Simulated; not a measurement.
**In (101): surface energy and levels**

This session takes In and sets out to cut the (101) surface, relax it and get its surface energy and levels.

Method: DFT r2SCAN, scalar-relativistic, plane waves, PAW.

1 further run of the same task is left out (set aside as unsound or not needed).

### 1 Starting point

Symmetry: I4/mmm, No. 139, tetragonal system. Conventional cell: a = 3.220 Å, b = 3.220 Å, c = 5.053 Å, α = 90.00°, β = 90.00°, γ = 90.00°. Around In (site symmetry 4/mmm) lie 12 In at 3.22 to 3.40 Å.

Structure file:

```
In
1.0
    -1.61015    1.61015    2.52671
     1.61015   -1.61015    2.52671
     1.61015    1.61015   -2.52671
In
1
Cartesian
  0.0000 0.0000 0.0000
```

It is the result of an earlier relaxation at this level (volume 26.20 Å³/atom; gap on the mesh: none (metal)).

### 2 Bulk reference on the slab's mesh

File input.yaml:

```yaml
crystal:
  lattice:
    - [3.2203056136, 0.0, 0.0]
    - [-1.6101528068, 2.9961430214, 0.0]
    - [0.0, 1.7306196952, 2.715754723]
  atoms:
    - { symbol: In, position: [0.0, 0.0, 0.0] }
basis:
  ecutwfc: 500
kpoints:
  mp_grid: { grid: [12, 12, 13] }
hamiltonian:
  xc: r2scan
scf:
  occupations: { method: gaussian, width: 0.1 }
output:
  forces: true
  stress: true
  eigenvalues: true
  write_density: true
  write_potential: true
  elf: true
  volumetric_format: npy
```

The run is started by

```sh
> dft run input.yaml --threads 1 --pin off --max-ram 2560MiB --backend cpu --events-out ev --progress --plain --runs-dir out
```

Standard output, shortened:

```text
Warning: crystal.symmetry: narrowed to the stabiliser of the k-point mesh — unitary ops 16 → 4; excluded 12 operations that carry a point of the 12×12×13 mesh (shift [0, 0, 0]) off the mesh (the run samples exactly the mesh kpoints.mp_grid names, as under crystal.symmetry.detect: false, [...]
Warning: RAYON_NUM_THREADS=1 ignored (pool sized by the plan → 1); use --threads N
[...]
Pseudopotentials: kind: paw
Pseudopotential: In, paw, valence charge 13, recommended cutoff 500 eV (meta_gga), In.paw
Functional definition: r2SCAN
[...]
Crystal: 1 atoms, lattice volume = 26.203 Å³
Basis set: ecut = 500 eV, 657 PW (Γ), exchange–correlation on 96×100×96 points (64 copies of the dense FFT grid, shifted against one another)
Bands: 11, of which v1, the nominal top of the filled ones, is band 7 counted from 1 (6 counted from 0)
Symmetry: 4 space group operations
k-points: 511 of 1872
[...]
SCF iter   1: F=—  HF=-5611.818821 eV  |F-HF|=—  |Δ(HF+E_count)|=         —  Δρ=7.96e-3  dr2=8.67e-3  dr2_τ=1.30e-3  ethr=1.77e-3  ⟨swp⟩=5.0  Hψ=34132  notcnv=0
[...]
SCF iter   6: F=-5611.822764 eV  HF=-5611.822764 eV  |F-HF|=3.27e-9  |Δ(HF+E_count)|=   8.48e-8  Δρ=3.24e-6  dr2=3.21e-9  dr2_τ=4.88e-11  ethr=4.40e-10  ⟨swp⟩=8.8  Hψ=40032  notcnv=0
[...]
SCF converged after 6 iterations
Free energy (F): -5611.822764 eV
[...]
E sigma→0 (E₀):  -5611.821869 eV
Entropy (-TS):   -0.001790 eV (-1.790 meV/atom)
Fermi energy:    10.239436 eV
[...]
--- Forces (eV/Å), atoms counted from 1 ---
  atom   1  In     0.00000000     0.00000000     0.00000000
[...]
--- Stress (GPa, compression-positive) ---
       -0.085350      -0.000000       0.000000
       -0.000000       0.204131      -0.241961
        0.000000      -0.241961       0.112731
  P = ⅓ Tr σ = 0.0772 GPa (0.772 kbar)
--- Band table (eV; the first three rows and the last of 511) ---
  k-point 0: bands = ["-5.1945", "-5.0348", "-5.0343", "-4.9980", "-4.8364", "0.1670", "21.3224", "21.3231", "21.5931", "22.3826", "24.6638"]
[...]
```

Run time: 16 s. Hardware: 1 thread of Arm Neoverse V2, shared host; peak memory 0.49 GiB.

Bulk reference and slab share their plane, in-plane mesh and smearing. Its energy with the smearing taken to zero: -5611.8219 eV/atom.

### 3 The (101) slab

Miller indices refer to the conventional cell of the relaxed bulk, I4/mmm (No. 139): a = 3.220 Å, b = 3.220 Å, c = 5.053 Å, α = 90.00°, β = 90.00°, γ = 90.00°.

The slab is a (101) slab, 10.9 Å thick as cut, with 15 Å of vacuum; its outer planes are In (top) and In (bottom).

The slab as cut. Its planes from the bottom up:

```csv
plane,atoms per cell,height over the lowest (Å)
1,In,0.00
2,In,2.72
3,In,5.43
4,In,8.15
5,In,10.86
```

### 4 Single point on the unrelaxed (101) slab

The cell repeats along c, and a dipole correction in the vacuum removes the field between the copies.

File input.yaml:

```yaml
crystal:
  lattice:
    - [3.2203056136, 0.0, 0.0]
    - [-1.6101528068, 2.9961430214, 0.0]
    - [0.0, 0.0, 25.863018892]
  atoms:
    - { symbol: In, position: [0.2888079245, 0.5776158491, 0.2899893485] }
    - { symbol: In, position: [0.5776158491, 0.1552316981, 0.3949946743] }
    - { symbol: In, position: [0.8664237736, 0.7328475472, 0.5] }
    - { symbol: In, position: [0.1552316981, 0.3104633963, 0.6050053257] }
    - { symbol: In, position: [0.4440396227, 0.8880792453, 0.7100106515] }
basis:
  ecutwfc: 500
kpoints:
  mp_grid: { grid: [12, 12, 1] }
hamiltonian:
  xc: r2scan
scf:
  occupations: { method: gaussian, width: 0.1 }
output:
  forces: true
  stress: true
  eigenvalues: true
efield:
  axis: 3
  dipole_correction: true
```

The run is started by

```sh
> dft run input.yaml --threads 1 --pin off --max-ram 2560MiB --backend cpu --events-out ev --progress --plain --runs-dir out
```

Standard output:

```text
Warning: RAYON_NUM_THREADS=1 ignored (pool sized by the plan → 1); use --threads N
Engine: dft, aarch64-unknown-linux-gnu
[... 3 set-up lines as earlier in the session ...]
  parameter k0 = 0.174
  parameter k1 = 0.065
  parameter a1 = 4.9479
  exchange = r2scan_x(k0 = k0, k1 = k1, a1 = a1)
  correlation = r2scan_c
Crystal: 5 atoms, lattice volume = 249.539 Å³
Basis set: ecut = 500 eV, 6313 PW (Γ), exchange–correlation on 96×100×768 points (64 copies of the dense FFT grid, shifted against one another)
Bands: 39, of which v1, the nominal top of the filled ones, is band 33 counted from 1 (32 counted from 0)
Symmetry: 2 space group operations
k-points: 43 of 144 (time reversal used)
Non-local potential: In, projectors of the file, l = 0: 2, l = 1: 2, l = 2: 2, l = 3: 2
PAW form: soft (Blöchl's): semilocal exchange-correlation on the pseudo side does not see the compensation charge
PAW frozen core: In, regenerated for the run's functional (the file was generated under x = pbe(κ = 0.804, μ = 0.2195149727645171), c = pbe(β = 0.06672455060314922))
PAW one-centre angular grid: In, 590 points (default); XC on 289 of its mesh's 2783 points in the sphere
Initial density: superposition of atomic densities (neutral atoms: chi_scale 0, normalization atom), corrected by the library's trained network
Initial wavefunctions: pseudopotential atomic-orbital guess
Functional: x = r2scan, c = r2scan; τ floored in thin density (d = 2e-4 eV/Å³)
SCF iter   1: F=—  HF=-28058.641588 eV  |F-HF|=—  |Δ(HF+E_count)|=         —  Δρ=5.94e-3  dr2=1.79e-1  dr2_τ=6.22e-3  ethr=1.77e-3  p=0.000 e·Å  D=6.29e-14 V/Å  ΔV_dip=-0.00 eV  dr2_dipole=3.32e-10  V_vac-E_F(+/−)=3.95/3.95 eV  ⟨swp⟩=6.6  Hψ=7325  notcnv=0
efield: sawtooth ramp at fractional position 0.9500 (placed from the atoms, in the widest stretch of the axis that holds none; the zero of the levels goes with the place), width 0.1000; the density the first Hamiltonian is built on has a dipole p = 0.000 e·Å; the dipole correction subtracts the counter field D = 6.29e-14 V/Å, which shifts the + side's vacuum level by -0.00 eV against the − side's; the planar-averaged density in the ramp window peaks in size at 7.3e-5 e/Å³
preconditioner: auto → LDOS  [metal: Δε(μ)=0.050 eV  Ē_g=15.300 eV  σ=0.100 eV  W_gap=0.27  n_scr=26 (ndim 8)  ℏωp=19.0 eV  f_vac=0.433  D(μ)=2.60/eV (n_scr^D=10)  β→1.0]
SCF iter   2: F=—  HF=-28058.660999 eV  |F-HF|=—  |Δ(HF+E_count)|=   1.94e-2  Δρ=3.51e-3  dr2=2.41e-2  dr2_τ=3.75e-4  ethr=2.75e-4  p=-0.000 e·Å  D=-9.07e-7 V/Å  ΔV_dip=0.00 eV  dr2_dipole=4.52e-9  V_vac-E_F(+/−)=3.94/3.94 eV  ⟨swp⟩=2.0  Hψ=3640  notcnv=0  defer=62
SCF iter   3: F=—  HF=-28058.650880 eV  |F-HF|=—  |Δ(HF+E_count)|=   1.01e-2  Δρ=8.39e-4  dr2=2.16e-3  dr2_τ=3.26e-5  ethr=3.71e-5  p=0.000 e·Å  D=7.60e-7 V/Å  ΔV_dip=-0.00 eV  dr2_dipole=7.17e-9  V_vac-E_F(+/−)=3.96/3.96 eV  ⟨swp⟩=2.0  Hψ=3063  notcnv=0  defer=62
SCF iter   4: F=—  HF=-28058.650870 eV  |F-HF|=—  |Δ(HF+E_count)|=   1.03e-5  Δρ=1.68e-4  dr2=1.30e-4  dr2_τ=9.33e-7  ethr=3.33e-6  p=0.000 e·Å  D=7.95e-7 V/Å  ΔV_dip=-0.00 eV  dr2_dipole=7.61e-12  V_vac-E_F(+/−)=3.96/3.96 eV  ⟨swp⟩=2.0  Hψ=3035  notcnv=0  defer=62
SCF iter   5: F=—  HF=-28058.650954 eV  |F-HF|=—  |Δ(HF+E_count)|=   8.45e-5  Δρ=5.02e-5  dr2=7.18e-6  dr2_τ=6.66e-7  ethr=2.00e-7  p=0.000 e·Å  D=7.94e-7 V/Å  ΔV_dip=-0.00 eV  dr2_dipole=7.21e-10  V_vac-E_F(+/−)=3.96/3.96 eV  ⟨swp⟩=3.0  Hψ=3302  notcnv=0  defer=62
SCF iter   6: F=—  HF=-28058.650949 eV  |F-HF|=—  |Δ(HF+E_count)|=   5.28e-6  Δρ=1.15e-5  dr2=1.67e-6  dr2_τ=2.06e-8  ethr=1.10e-8  p=-0.000 e·Å  D=-9.75e-8 V/Å  ΔV_dip=0.00 eV  dr2_dipole=1.09e-11  V_vac-E_F(+/−)=3.96/3.96 eV  ⟨swp⟩=2.0  Hψ=3046  notcnv=0  defer=62
SCF iter   7: F=-28058.650949 eV  HF=-28058.650949 eV  |F-HF|=1.58e-8  |Δ(HF+E_count)|=   4.81e-7  Δρ=2.93e-6  dr2=4.92e-8  dr2_τ=1.07e-9  ethr=1.54e-10  p=0.000 e·Å  D=1.69e-7 V/Å  ΔV_dip=-0.00 eV  dr2_dipole=2.03e-11  V_vac-E_F(+/−)=3.96/3.96 eV  ⟨swp⟩=9.9  Hψ=8159  notcnv=0
SCF 1 converged in 7 iterations: F = -28058.650949 eV  dr2 = 4.92e-8
SCF converged after 7 iterations
Free energy (F): -28058.650949 eV
Harris-Foulkes:  -28058.650949 eV  (|F-HF|=1.58e-8)
Internal energy: -28058.638216 eV  (E = F + TS)
E sigma→0 (E₀):  -28058.644583 eV
Entropy (-TS):   -0.012733 eV (-2.547 meV/atom)
Fermi energy:    3.483649 eV
Dipole field:    D = -0.000005 V/Å  (p = -0.000007 e·Å, saw-weighted, corrected)
Work function:   Φ+ = 3.9590 eV   Φ− = 3.9588 eV
Levels:          The Fermi level and band energies are counted from a zero that moves with the ramp; work functions are not
--- Per-component energies (eV) ---
  E_band       = -589.219169
  E_kinetic    = 1204.176760
  E_local      = -45200.051492  (includes V_loc(G=0)·N_el)
  E_nonlocal   = 1832.570763
  E_hartree    = 21806.004083
  E_xc         = -1006.321133
  E_vxc        = -536.716860  (∫ρ·V_xc dr)
  E_paw        = -20906.808540  (= ΣΔE_a)
  E_vpaw       = -1539.735887  (= ΣTr[D̂ρ^β])
  E_aug_tail   = 0.000038  (compensation charges beyond the density's cutoff)
  E_vtau       = 38.503071  (kinetic-family band-sum trace: ∫τ·v_τ [+ j·A + Jᵃ·Aᵃ] dr)
  E_efield     = 0.000000  (sawtooth field / dipole correction)
  E_vefield    = 0.000000  (∫n·V_field dr)
  E_ewald      = 14206.963576
  E_core_change = 4.827729  (= ΣΔE_core)
  E_smearing   = -0.012733  (= −TS)
  E_closure    = 0.000000  (closes the sum)
  Σ components = -28058.650949   (vs F -28058.650949, Δ=0.00e0)
--- Forces (eV/Å), atoms counted from 1 ---
  atom   1  In     0.00000000    -0.00786888    -0.01489672
  atom   2  In     0.00000000    -0.00077746     0.02466745
  atom   3  In     0.00000000    -0.00000052     0.00000061
  atom   4  In     0.00000000     0.00077777    -0.02466855
  atom   5  In     0.00000000     0.00786815     0.01489743
  max |Σ_I F_I| component: 9.38e-7 eV/Å
--- Stress (GPa, compression-positive) ---
       -0.628033       0.000000       0.000000
        0.000000      -0.956915       0.057685
        0.000000       0.057685       0.017922
  P = ⅓ Tr σ = -0.5223 GPa (-5.223 kbar)
--- Band table (eV; the first three rows and the last of 43) ---
  k-point 0: bands = ["-11.8762", "-11.8534", "-11.8490", "-11.8353", "-11.8312", "-11.8204", "-11.8041", "-11.7651", "-11.7402", "-11.7270", "-11.7185", "-11.7011", "-11.6968", "-11.6822", "-11.6625", "-11.6530", "-11.6489", "-11.5746", "-11.5452", "-11.5348", "-11.5314", "-11.5063", "-11.4980", "-11.4779", "-11.4355", "-6.3436", "-5.7733", "-4.8010", "-3.4798", "-1.9139", "0.6959", "2.7800", "5.0884", "6.8523", "7.7516", "7.8831", "9.6295", "9.9697", "11.2102"]
  k-point 1: bands = ["-11.8901", "-11.8687", "-11.8439", "-11.8269", "-11.8246", "-11.8136", "-11.7990", "-11.7626", "-11.7374", "-11.7134", "-11.7065", "-11.6889", "-11.6863", "-11.6805", "-11.6499", "-11.6482", "-11.6382", "-11.5794", "-11.5630", "-11.5387", "-11.5201", "-11.5094", "-11.5021", "-11.4744", "-11.4520", "-6.2106", "-5.6392", "-4.6670", "-3.3490", "-1.7936", "0.8438", "2.9078", "5.2026", "6.9654", "7.8659", "7.9940", "9.6179", "9.7276", "10.0615"]
  k-point 2: bands = ["-11.9233", "-11.8945", "-11.8551", "-11.8278", "-11.8129", "-11.7899", "-11.7786", "-11.7621", "-11.7416", "-11.6931", "-11.6789", "-11.6781", "-11.6529", "-11.6405", "-11.6287", "-11.6242", "-11.5985", "-11.5820", "-11.5722", "-11.5445", "-11.5342", "-11.5140", "-11.4922", "-11.4919", "-11.4656", "-5.8090", "-5.2353", "-4.2640", "-2.9561", "-1.4311", "1.2809", "3.2828", "5.5238", "7.1441", "7.3022", "7.7186", "8.2234", "8.2825", "8.7138"]
  k-point 42: bands = ["-11.8590", "-11.8517", "-11.8238", "-11.8178", "-11.7958", "-11.7956", "-11.7737", "-11.7669", "-11.7276", "-11.6968", "-11.6864", "-11.6814", "-11.6417", "-11.6279", "-11.6200", "-11.5752", "-11.5629", "-11.5488", "-11.5394", "-11.5360", "-11.4863", "-11.4476", "-11.4130", "-11.3853", "-11.3426", "-2.1286", "-1.5737", "-0.6517", "0.5604", "1.9054", "2.7741", "2.8408", "3.1351", "3.4380", "4.0380", "4.0897", "5.4913", "5.6283", "6.0559"]
```

It took 65 s on 1 thread of Arm Neoverse V2, shared host; peak memory 0.98 GiB.

Read from this run: work function 3.96 eV.

Plane-averaged electrostatic potential energy of an electron across the slab, counted from the Fermi level:

z (Å), V (eV) and a bar:
```
     1.62       3.96 ##############################
     2.16       3.96 ##############################
     2.42       3.96 ##############################
     2.96       3.96 ##############################
     3.50       3.96 ##############################
     4.04       3.95 ##############################
     4.31       3.94 ##############################
     4.85       3.89 ##############################
     5.39       3.71 ##############################
     5.66       3.47 #############################
     6.20       2.11 ##########################
     6.74      -3.27 ################
     7.27     -10.76 ##
     7.54     -11.55 
     8.08      -6.65 #########
     8.62       0.33 #######################
     8.89       0.96 ########################
     9.43      -3.14 ################
     9.97     -10.70 ##
    10.51     -10.37 ##
    10.78      -6.94 #########
    11.32       0.32 #######################
    11.85       0.21 #######################
    12.12      -2.81 #################
    12.66     -10.53 ##
    13.20     -10.53 ##
    13.74      -2.81 #################
    14.01       0.21 #######################
    14.55       0.32 #######################
    15.09      -6.94 #########
    15.36     -10.37 ##
    15.89     -10.70 ##
    16.43      -3.14 ################
    16.97       0.96 ########################
    17.24       0.33 #######################
    17.78      -6.65 #########
    18.32     -11.55 
    18.59     -10.76 ##
    19.13      -3.27 ################
    19.67       2.11 ##########################
    20.21       3.47 #############################
    20.47       3.71 ##############################
    21.01       3.89 ##############################
    21.55       3.94 ##############################
    21.82       3.95 ##############################
    22.36       3.96 ##############################
    22.90       3.96 ##############################
    23.44       3.96 ##############################
    23.71       3.96 ##############################
    24.25       3.96 ##############################
```

(Continued in part 2 of 2.)
